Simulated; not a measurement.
**CuF+ (doublet): one geometry, many settings**

What do other methods and options give for CuF+ (doublet) at this geometry, and how long do they take?

Program: an electronic-structure code, Gaussian basis. Level of theory: the settings change from run to run. These are calculated values, not measurements.

11 further runs of the same task are left out: 4 for a known fault of the program, 2 that didn't finish, 5 set aside as unsound or not needed.

**1. What is computed**

The geometry is a PBE0/def2-TZVP stationary point (not a proven minimum) of the parent state, kept for this charge and spin.

2 atoms, charge 1, spin multiplicity 2.

Atoms are counted from 1 here; the program's logs count them from 0.

Bond lengths: Cu1–F2 1.765 Å.

Geometry (Å):

```
Cu    0.0000    0.0000    0.0000
F     0.0000    0.0000    1.7648
```

**2. HF/def2-SVP**

The input, in.yaml:

```yaml
crystal:
  periodic: [false, false, false]
  atoms:
    - {symbol: Cu, position_ang: [0.000000, 0.000000, 0.000000]}
    - {symbol: F, position_ang: [0.000000, 0.000000, 1.764798]}
basis:
  gaussian: {orbitals: def2-SVP, fitting: {mean_field: def2-universal-jkfit}}
total_charge: 1
magnetization: {spin_polarized: true, initial_magnetization: 1}
hamiltonian: {xc: hf}
output: {orbitals: {seedname: orbitals}}
```

Launch:

```console
$ dft run in.yaml --threads 1 --pin off --events-out ev --progress --plain --max-ram 2393MiB
```

Standard output:

```text
Functional definition: HF
  name "HF"
  cite "Fock, Z. Phys. 61, 126 (1930) doi:10.1007/BF01340294"
  parent pbe
  exchange = exact_x
  correlation = 0
341 factors; integrals over basis functions are off by at most 8.7e-2 eV
mean field evaluation 1: about -47276.2590 eV, gradient 5.7e1 eV
mean field evaluation 2: about -47272.6306 eV, gradient 7.6e1 eV
mean field evaluation 4: about -47285.7891 eV, gradient 1.2e0 eV
mean field evaluation 8: about -47285.8455 eV, gradient 1.4e-3 eV
mean field evaluation 16: about -47284.2414 eV, gradient 1.3e0 eV
mean field evaluation 32: about -47284.0978 eV, gradient 3.0e0 eV
mean field evaluation 64: about -47285.7665 eV, gradient 3.7e0 eV
mean field evaluation 96: about -47284.1915 eV, gradient 9.7e-1 eV
mean field evaluation 128: about -47282.7699 eV, gradient 1.4e0 eV
mean field evaluation 160: about -47282.9320 eV, gradient 1.1e1 eV
mean field evaluation 192: about -47285.8193 eV, gradient 9.5e-1 eV
mean field -47286.58448968 eV, -1737.7499279976 hartree, gradient 2.3e-6 eV, S^2 0.752218; 4 other end points of the search recorded, 0 dependent functions left out
reference -47286.58448968 eV, -1737.7499279976 hartree; 19, 18 occupied and 26, 27 virtual orbitals, 341 factors
Total energy: -47286.58448968 eV, -1737.7499279976 hartree
```

Wall time 1.8 s (1 thread of Arm Neoverse V2, shared host).

From the report: ⟨S²⟩ of the determinant 0.752 (pure doublet: 0.75).

**3. CASSCF(1,2)/def2-SVP**

The input, in.yaml:

```yaml
crystal:
  periodic: [false, false, false]
  atoms:
    - {symbol: Cu, position_ang: [0.000000, 0.000000, 0.000000]}
    - {symbol: F, position_ang: [0.000000, 0.000000, 1.764798]}
basis:
  gaussian: {orbitals: def2-SVP}
total_charge: 1
magnetization: {spin_polarized: false, initial_magnetization: 1}
correlation: {active_space: {window: {electrons: 1, orbitals: 2}}}
```

Launched as before.

Standard output, shortened:

```text
Functional definition: HF
  name "HF"
  cite "Fock, Z. Phys. 61, 126 (1930) doi:10.1007/BF01340294"
  parent pbe
[...]
478 factors; integrals over basis functions are off by at most 5.9e-4 eV
[...]
mean field -47286.50539419 eV, -1737.7470212919 hartree, gradient 2.6e-6 eV, S^2 0.750000; 13 other end points of the search recorded, 0 dependent functions left out
reference -47286.50539419 eV, -1737.7470212919 hartree; 19, 18 occupied and 26, 27 virtual orbitals, 478 factors
state -47286.50539419 eV, -1737.7470212919 hartree
Total energy: -47286.50539419 eV, -1737.7470212919 hartree
```

It took 4.8 s on 1 thread of Arm Neoverse V2, shared host.

From the report: 2 determinants; active occupations 1.00, 0.00. With so small a space the active step adds no correlation: the energy is the mean field's.

**4. MP2 on ROHF/def2-mTZVP**

The input, in.yaml:

```yaml
crystal:
  periodic: [false, false, false]
  atoms:
    - {symbol: Cu, position_ang: [0.000000, 0.000000, 0.000000]}
    - {symbol: F, position_ang: [0.000000, 0.000000, 1.764798]}
basis:
  gaussian: {orbitals: def2-mTZVP}
total_charge: 1
magnetization: {spin_polarized: false, initial_magnetization: 1}
correlation: {method: mp2, electrons: valence}
scf: {lower_state_search: full}
output: {forces: true}
```

The command is unchanged.

Standard output, shortened:

```text
Functional definition: HF
  name "HF"
  cite "Fock, Z. Phys. 61, 126 (1930) doi:10.1007/BF01340294"
  parent pbe
[...]
513 factors; integrals over basis functions are off by at most 4.5e-4 eV
[...]
mean field -47296.25698171 eV, -1738.1053855233 hartree, gradient 1.4e-6 eV, S^2 0.750000; 23 other end points of the search recorded, 0 dependent functions left out
[...]
6 core orbitals not correlated: weight in the atoms' cores, before any rotation towards them, 1.000 or more for the frozen orbitals, at most 0.000 for the correlated occupied ones
reference -47296.25698171 eV, -1738.1053855233 hartree; 13, 12 occupied and 33, 34 virtual orbitals, 513 factors
second order -16.41423053 eV of doubles, -0.02725377 eV of singles
[...]
Total energy: -47312.69846601 eV, -1738.7095989270 hartree
Atom 0 at     0.000000     0.000000     0.000000 Å, force     0.000000    -0.000000     2.281169 eV/Å
Atom 1 at     0.000000     0.000000     1.764798 Å, force    -0.000000     0.000000    -2.281169 eV/Å
Dipole moment:    -0.000000     0.000000    -1.350845 e Å
```

It took 6.5 s on 1 thread of Arm Neoverse V2, shared host.

**5. CISD/6-31G***

The input, in.yaml:

```yaml
crystal:
  periodic: [false, false, false]
  atoms:
    - {symbol: Cu, position_ang: [0.000000, 0.000000, 0.000000]}
    - {symbol: F, position_ang: [0.000000, 0.000000, 1.764798]}
basis:
  gaussian: {orbitals: "6-31G*", point_charges: [{charge: 0.50, position_ang: [4.181, 0.750, -0.934]}]}
total_charge: 1
magnetization: {spin_polarized: false, initial_magnetization: 1}
correlation: {active_space: {ras: {orbitals: [8, 1, 32], electrons: 17, max_holes: 2, max_particles: 2}, fixed_orbitals: true}}
```

Same command.

Standard output, shortened:

```text
Functional definition: HF
  name "HF"
  cite "Fock, Z. Phys. 61, 126 (1930) doi:10.1007/BF01340294"
  parent pbe
[...]
453 factors; integrals over basis functions are off by at most 1.0e-3 eV
[...]
mean field -47286.40601494 eV, -1737.7433691720 hartree, gradient 2.6e-6 eV, S^2 0.750000; 12 other end points of the search recorded, 0 dependent functions left out
reference -47286.40601494 eV, -1737.7433691720 hartree; 19, 18 occupied and 32, 33 virtual orbitals, 453 factors
state -47295.80437183 eV, -1738.0887524171 hartree
Total energy: -47295.80437183 eV, -1738.0887524171 hartree
```

It took 15 s on 1 thread of Arm Neoverse V2, shared host.

From the report: 169,641 determinants.

**6. BCCD/def2-SVP**

The input, in.yaml:

```yaml
crystal:
  periodic: [false, false, false]
  atoms:
    - {symbol: Cu, position_ang: [0.000000, 0.000000, 0.000000]}
    - {symbol: F, position_ang: [0.000000, 0.000000, 1.764798]}
basis:
  gaussian: {orbitals: def2-SVP}
total_charge: 1
magnetization: {spin_polarized: false, initial_magnetization: 1}
hamiltonian: {xc: {name: B3LYP}}
correlation: {method: bccd, electrons: outside_noble_gas}
```

Same command.

Standard output, shortened:

```text
Functional definition: B3LYP
  name "B3LYP"
  cite "Stephens, Devlin, Chabalowski & Frisch, J. Phys. Chem. 98, 11623 (1994) doi:10.1021/j100096a001"
  cite "Becke, Phys. Rev. A 38, 3098 (1988) doi:10.1103/PhysRevA.38.3098"
  cite "Lee, Yang & Parr, Phys. Rev. B 37, 785 (1988) doi:10.1103/PhysRevB.37.785"
  cite "Vosko, Wilk & Nusair, Can. J. Phys. 58, 1200 (1980) doi:10.1139/p80-159"
[...]
478 factors; integrals over basis functions are off by at most 5.9e-4 eV
[...]
mean field -47339.66218176 eV, -1739.7004972041 hartree, gradient 1.3e-9 eV, S^2 0.750000; 6 other end points of the search recorded, 0 dependent functions left out
[...]
10 core orbitals not correlated: weight in the atoms' cores, before any rotation towards them, 1.000 or more for the frozen orbitals, at most 0.000 for the correlated occupied ones
reference -47285.10167232 eV, -1737.6954354646 hartree; 9, 8 occupied and 26, 27 virtual orbitals, 478 factors
second order -13.23192812 eV of doubles, -0.54438144 eV of singles
cycle   1  -12.07320816 eV  change    2.6e-1 eV  update   7.7e-2
[...]
cycle  15  -12.36897582 eV  change   -8.1e-6 eV  update   4.7e-6
WARN: these amplitudes may be one of several solutions (largest doubles amplitude 0.04, level shift 6.54 eV)
Total energy: -47297.47064813 eV, -1738.1499869418 hartree
```

It took 17 s on 1 thread of Arm Neoverse V2, shared host.

From the report: correlation -12.3690 eV; largest double amplitude 0.04. The report flags that the cluster equations may have other roots.

**7. BCCD on ROHF/def2-mTZVP**

Changes to in.yaml since step 6:

```diff
@@ -6,6 +6,6 @@
 basis:
-  gaussian: {orbitals: def2-SVP}
+  gaussian: {orbitals: def2-mTZVP}
 total_charge: 1
 magnetization: {spin_polarized: false, initial_magnetization: 1}
-hamiltonian: {xc: {name: B3LYP}}
 correlation: {method: bccd, electrons: outside_noble_gas}
+output: {forces: true}
```

The command is unchanged.

Standard output, shortened:

```text
Functional definition: HF
  name "HF"
  cite "Fock, Z. Phys. 61, 126 (1930) doi:10.1007/BF01340294"
  parent pbe
[...]
513 factors; integrals over basis functions are off by at most 4.5e-4 eV
[...]
mean field -47296.25698171 eV, -1738.1053855233 hartree, gradient 4.3e-6 eV, S^2 0.750000; 16 other end points of the search recorded, 0 dependent functions left out
[...]
determinant -47296.25698171 eV, -1738.1053855233 hartree, with singles and doubles -47307.26939612 eV, -1738.5100842886 hartree
determinant -47295.85171178 eV, -1738.0904921281 hartree, with singles and doubles -47306.79002259 eV, -1738.4924676361 hartree
determinant -47295.48013613 eV, -1738.0768369751 hartree, with singles and doubles -47306.15860385 eV, -1738.4692634254 hartree
determinant -47295.26663906 eV, -1738.0689911023 hartree, with singles and doubles -47306.57845489 eV, -1738.4846926666 hartree
[...]
determinant -47295.85171178 eV, -1738.0904921281 hartree, with singles and doubles -47306.96033119 eV, -1738.4987263620 hartree
determinant -47294.85044701 eV, -1738.0536963267 hartree, with singles and doubles -47307.27011484 eV, -1738.5101107009 hartree
10 core orbitals not correlated: weight in the atoms' cores, before any rotation towards them, 1.000 or more for the frozen orbitals, at most 0.000 for the correlated occupied ones
reference -47296.25698171 eV, -1738.1053855233 hartree; 9, 8 occupied and 33, 34 virtual orbitals, 513 factors
second order -11.33111151 eV of doubles, -0.02125337 eV of singles
cycle   1  -10.82125849 eV  change    2.7e-1 eV  update   6.0e-2
[...]
cycle  22  -10.98163981 eV  change   -1.7e-7 eV  update   1.6e-7
[...]
Total energy: -47307.23862151 eV, -1738.5089533426 hartree
Atom 0 at     0.000000     0.000000     0.000000 Å, force    -0.000000     0.000000     1.701905 eV/Å
Atom 1 at     0.000000     0.000000     1.764798 Å, force     0.000000     0.000000    -1.701905 eV/Å
Dipole moment:    -0.000000     0.000000    -1.253794 e Å
```

It took 18 s on 1 thread of Arm Neoverse V2, shared host.

From the report: correlation -10.9816 eV; largest double amplitude 0.04.

**8. BCCD/def2-SVP**

The input, in.yaml:

```yaml
crystal:
  periodic: [false, false, false]
  atoms:
    - {symbol: Cu, position_ang: [0.000000, 0.000000, 0.000000]}
    - {symbol: F, position_ang: [0.000000, 0.000000, 1.764798]}
basis:
  gaussian: {orbitals: def2-SVP}
total_charge: 1
magnetization: {spin_polarized: false, initial_magnetization: 1}
hamiltonian: {xc: {name: PBE}}
correlation: {method: bccd, electrons: valence}
```

The command is unchanged.

Standard output, shortened:

```text
Functional definition: PBE
  name "PBE"
  cite "Perdew, Burke & Ernzerhof, Phys. Rev. Lett. 77, 3865 (1996) doi:10.1103/PhysRevLett.77.3865"
  parent pbe
[...]
478 factors; integrals over basis functions are off by at most 5.9e-4 eV
[...]
mean field -47329.20558891 eV, -1739.3162245048 hartree, gradient 2.8e-6 eV, S^2 0.750000; 10 other end points of the search recorded, 0 dependent functions left out
[...]
6 core orbitals not correlated: weight in the atoms' cores, before any rotation towards them, 1.000 or more for the frozen orbitals, at most 0.000 for the correlated occupied ones
reference -47284.53336613 eV, -1737.6745505976 hartree; 13, 12 occupied and 26, 27 virtual orbitals, 478 factors
second order -15.86116510 eV of doubles, -0.81262646 eV of singles
cycle   1  -14.31575985 eV  change   -2.8e-1 eV  update   8.4e-2
[...]
cycle  44  -14.86459919 eV  change    4.4e-6 eV  update   6.7e-6
WARN: these amplitudes may be one of several solutions (largest doubles amplitude 0.03, level shift 11.06 eV)
Total energy: -47299.39796532 eV, -1738.2208145422 hartree
```

Wall time 19 s (1 thread of Arm Neoverse V2, shared host).

From the report: correlation -14.8646 eV; largest double amplitude 0.03. The report flags that the cluster equations may have other roots.

**9. All runs side by side**

 † marks a result that the program doubts.

```tsv
level	correlated	functions	energy (eV)	time
HF/def2-SVP		45	-47286.5845	1.8 s
CASSCF(1,2)/def2-SVP		45	-47286.5054	4.8 s
MP2 on ROHF/def2-mTZVP	valence	52	-47312.6985	6.5 s
CISD/6-31G* (beside a point charge)	outside noble gas	51	-47295.8044	15 s
BCCD/def2-SVP (on B3LYP orbitals) †	outside noble gas	45	-47297.4706	17 s
BCCD on ROHF/def2-mTZVP	outside noble gas	52	-47307.2386	18 s
BCCD/def2-SVP (on PBE orbitals) †	valence	45	-47299.3980	19 s
```

**10. Results**

| quantity | value |
| --- | --- |
| runs | 7 |
| quickest | HF/def2-SVP, 1.8 s |
| slowest | BCCD/def2-SVP (on PBE orbitals) †, 19 s |

**Reading.** Total energies in different bases, with other cores or another treatment of relativity can't be set against each other. BCCD/def2-SVP (on PBE orbitals) † took 10 times as long as HF/def2-SVP; the jobs differ in more than the method.
